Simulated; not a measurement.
**Molecular dynamics of ZnH12S2O12**

The input (input.yaml):

```yaml
crystal:
  lattice:
    - [6.55591, 0.0, 0.0]
    - [-0.544545, 6.797744, 0.0]
    - [-0.74163, -1.429318, 6.675521]
  atoms:
    - { symbol: Zn, position: [-0.01138441, -0.02305742, -0.00607774] }
    - { symbol: H, position: [0.56557437, 0.78459997, 0.22952593] }
    - { symbol: H, position: [0.27107668, 0.13551357, 0.64811344] }
    - { symbol: H, position: [0.78429234, 0.49400202, 0.67801573] }
    - { symbol: H, position: [0.03277382, 0.33087481, 0.26548417] }
    - { symbol: H, position: [0.77715891, 0.04756238, 0.54493793] }
    - { symbol: H, position: [0.09021507, 0.64818659, 0.20728115] }
    - { symbol: H, position: [0.40923913, 0.91862659, 0.80549472] }
    - { symbol: H, position: [0.34821961, 0.16630524, 0.08870616] }
    - { symbol: H, position: [0.14829899, 0.69182726, 0.71291067] }
    - { symbol: H, position: [0.66536668, 0.1662922, 0.07473864] }
    - { symbol: H, position: [0.68773932, 0.7625761, 0.62521961] }
    - { symbol: H, position: [0.26801954, -0.10655617, 0.10879629] }
    - { symbol: S, position: [0.44338633, 0.40819812, 0.57276239] }
    - { symbol: S, position: [0.41928784, 0.49026789, 0.29702939] }
    - { symbol: O, position: [0.65308876, 0.01188135, 0.63389949] }
    - { symbol: O, position: [0.18976031, 0.79762624, 0.21661409] }
    - { symbol: O, position: [0.42207311, 0.5807118, 0.71991405] }
    - { symbol: O, position: [0.5456871, 0.38632901, 0.16298328] }
    - { symbol: O, position: [0.03319808, 0.60185086, 0.70363875] }
    - { symbol: O, position: [0.83146644, 0.23493584, 0.10172408] }
    - { symbol: O, position: [0.65380499, 0.33582185, 0.58982149] }
    - { symbol: O, position: [0.21121514, 0.46629397, 0.22543047] }
    - { symbol: O, position: [0.27344532, 0.22852987, 0.54397841] }
    - { symbol: O, position: [0.52484254, 0.68537505, 0.37901946] }
    - { symbol: O, position: [0.60959967, 0.87777649, 0.10424784] }
    - { symbol: O, position: [0.28419112, 0.04785446, 0.81694963] }
basis:
  ecutwfc: 420.0
kpoints:
  mp_grid: { grid: [2, 2, 1] }
hamiltonian:
  xc: pbe
  dispersion: d3bj
scf:
  occupations: { method: fermi_dirac, width: 0.05 }
  lower_state_search: "off"
md:
  timestep: 0.5
  n_steps: 160
  ensemble: nve
  temperature: 1950.0
  initial_velocities: maxwell_boltzmann
  seed: 243238
```

Run as:

```bash
$ dft run input.yaml --threads 1 --pin off --max-ram 3072MiB --backend cpu --events-out ev --progress --plain --runs-dir out
```

It goes on from the last frame of an earlier run, with new velocities.

Output, in part (step lines):

```
md step     0: t =     0.00 fs  T =  1950.0 K  F+E_penalty+E_count = -12099.94107083 eV  E_kin = 6.553482 eV  conserved = -12093.38758889 eV  (14 SCF iters)
[... lines left out ...]
```

The steps, from the saved trajectory:

```json
{"time (fs)": "0.0", "T (K)": "1950", "potential energy less start (eV)": "0.000", "conserved less start (meV/atom)": "0.00"}
{"time (fs)": "2.5", "T (K)": "2779", "potential energy less start (eV)": "-2.813", "conserved less start (meV/atom)": "-1.00"}
{"time (fs)": "5.0", "T (K)": "3757", "potential energy less start (eV)": "-6.099", "conserved less start (meV/atom)": "-0.92"}
{"time (fs)": "7.5", "T (K)": "3889", "potential energy less start (eV)": "-6.531", "conserved less start (meV/atom)": "-0.58"}
{"time (fs)": "10.0", "T (K)": "4436", "potential energy less start (eV)": "-8.365", "conserved less start (meV/atom)": "-0.36"}
{"time (fs)": "12.5", "T (K)": "4355", "potential energy less start (eV)": "-8.098", "conserved less start (meV/atom)": "-0.51"}
{"time (fs)": "15.0", "T (K)": "4467", "potential energy less start (eV)": "-8.555", "conserved less start (meV/atom)": "-3.54"}
{"time (fs)": "17.5", "T (K)": "4451", "potential energy less start (eV)": "-8.470", "conserved less start (meV/atom)": "-2.39"}
{"time (fs)": "20.0", "T (K)": "4168", "potential energy less start (eV)": "-7.522", "conserved less start (meV/atom)": "-2.56"}
{"time (fs)": "22.5", "T (K)": "5256", "potential energy less start (eV)": "-11.224", "conserved less start (meV/atom)": "-4.17"}
{"time (fs)": "25.0", "T (K)": "4355", "potential energy less start (eV)": "-8.122", "conserved less start (meV/atom)": "-1.38"}
{"time (fs)": "27.5", "T (K)": "3807", "potential energy less start (eV)": "-6.281", "conserved less start (meV/atom)": "-1.44"}
{"time (fs)": "30.0", "T (K)": "3439", "potential energy less start (eV)": "-5.022", "conserved less start (meV/atom)": "-0.65"}
{"time (fs)": "32.5", "T (K)": "4544", "potential energy less start (eV)": "-8.769", "conserved less start (meV/atom)": "-1.97"}
{"time (fs)": "35.0", "T (K)": "4285", "potential energy less start (eV)": "-7.871", "conserved less start (meV/atom)": "-0.82"}
{"time (fs)": "37.5", "T (K)": "4758", "potential energy less start (eV)": "-9.492", "conserved less start (meV/atom)": "-2.02"}
{"time (fs)": "40.0", "T (K)": "3586", "potential energy less start (eV)": "-5.522", "conserved less start (meV/atom)": "-0.91"}
{"time (fs)": "42.5", "T (K)": "3342", "potential energy less start (eV)": "-4.687", "conserved less start (meV/atom)": "-0.38"}
{"time (fs)": "45.0", "T (K)": "4144", "potential energy less start (eV)": "-7.410", "conserved less start (meV/atom)": "-1.40"}
{"time (fs)": "47.5", "T (K)": "3650", "potential energy less start (eV)": "-5.674", "conserved less start (meV/atom)": "1.39"}
{"time (fs)": "50.0", "T (K)": "4052", "potential energy less start (eV)": "-7.067", "conserved less start (meV/atom)": "-0.14"}
{"time (fs)": "52.5", "T (K)": "4350", "potential energy less start (eV)": "-8.096", "conserved less start (meV/atom)": "-1.10"}
{"time (fs)": "55.0", "T (K)": "4930", "potential energy less start (eV)": "-10.058", "conserved less start (meV/atom)": "-1.64"}
{"time (fs)": "57.5", "T (K)": "4337", "potential energy less start (eV)": "-8.027", "conserved less start (meV/atom)": "-0.23"}
{"time (fs)": "60.0", "T (K)": "4343", "potential energy less start (eV)": "-8.074", "conserved less start (meV/atom)": "-1.14"}
{"time (fs)": "62.5", "T (K)": "4374", "potential energy less start (eV)": "-8.150", "conserved less start (meV/atom)": "-0.14"}
{"time (fs)": "65.0", "T (K)": "5011", "potential energy less start (eV)": "-10.369", "conserved less start (meV/atom)": "-3.04"}
{"time (fs)": "67.5", "T (K)": "5257", "potential energy less start (eV)": "-11.143", "conserved less start (meV/atom)": "-1.05"}
{"time (fs)": "70.0", "T (K)": "5600", "potential energy less start (eV)": "-12.302", "conserved less start (meV/atom)": "-1.34"}
{"time (fs)": "72.5", "T (K)": "4160", "potential energy less start (eV)": "-7.426", "conserved less start (meV/atom)": "0.08"}
{"time (fs)": "75.0", "T (K)": "3990", "potential energy less start (eV)": "-6.886", "conserved less start (meV/atom)": "-1.10"}
{"time (fs)": "77.5", "T (K)": "3714", "potential energy less start (eV)": "-5.904", "conserved less start (meV/atom)": "0.92"}
{"time (fs)": "80.0", "T (K)": "5002", "potential energy less start (eV)": "-10.378", "conserved less start (meV/atom)": "-4.44"}
```

The run went to its last step. The conserved energy wandered by up to 5.2 meV per atom (net -4.4 meV per atom), which is poor conservation. The system heated up, since it started high on the potential surface and ran downhill. A run of 0.08 ps of so small a system gives no equilibrium averages. Limits of this set-up: coarse k mesh.

Mean squared displacements from the first frame to the last, about the centre of mass: Zn 0.46 Å², H 4.54 Å², S 0.13 Å², O 0.67 Å².

Last frame:

```xyz
27
Lattice="6.5559 0.0000 0.0000 -0.5445 6.7977 0.0000 -0.7416 -1.4293 6.6755" Properties=species:S:1:pos:R:3
Zn -0.074 -0.052 -0.709
H 2.520 6.099 -0.075
H 0.956 -0.343 5.017
H 5.931 2.297 4.400
H 0.744 2.565 0.632
H 4.781 -0.348 4.999
H -0.434 4.529 2.264
H 3.729 6.588 6.847
H 2.111 -0.610 -2.047
H -1.123 2.814 6.132
H 3.551 -1.113 1.259
H 2.801 6.249 4.819
H -0.105 -0.929 2.955
S 2.111 2.083 4.100
S 2.594 2.844 1.824
O 4.007 -1.134 4.906
O -0.118 5.416 2.172
O 1.883 3.418 4.685
O 3.010 1.174 1.866
O -1.318 2.899 5.073
O 5.772 1.619 0.386
O 3.648 1.667 4.703
O 1.113 3.306 1.250
O 0.911 1.049 4.226
O 3.514 3.852 1.947
O 3.522 5.781 0.344
O 1.416 -1.313 5.394
```

Run time: 15 min on 1 thread of Arm Neoverse V1 (shared host), peak memory 0.58 GiB.
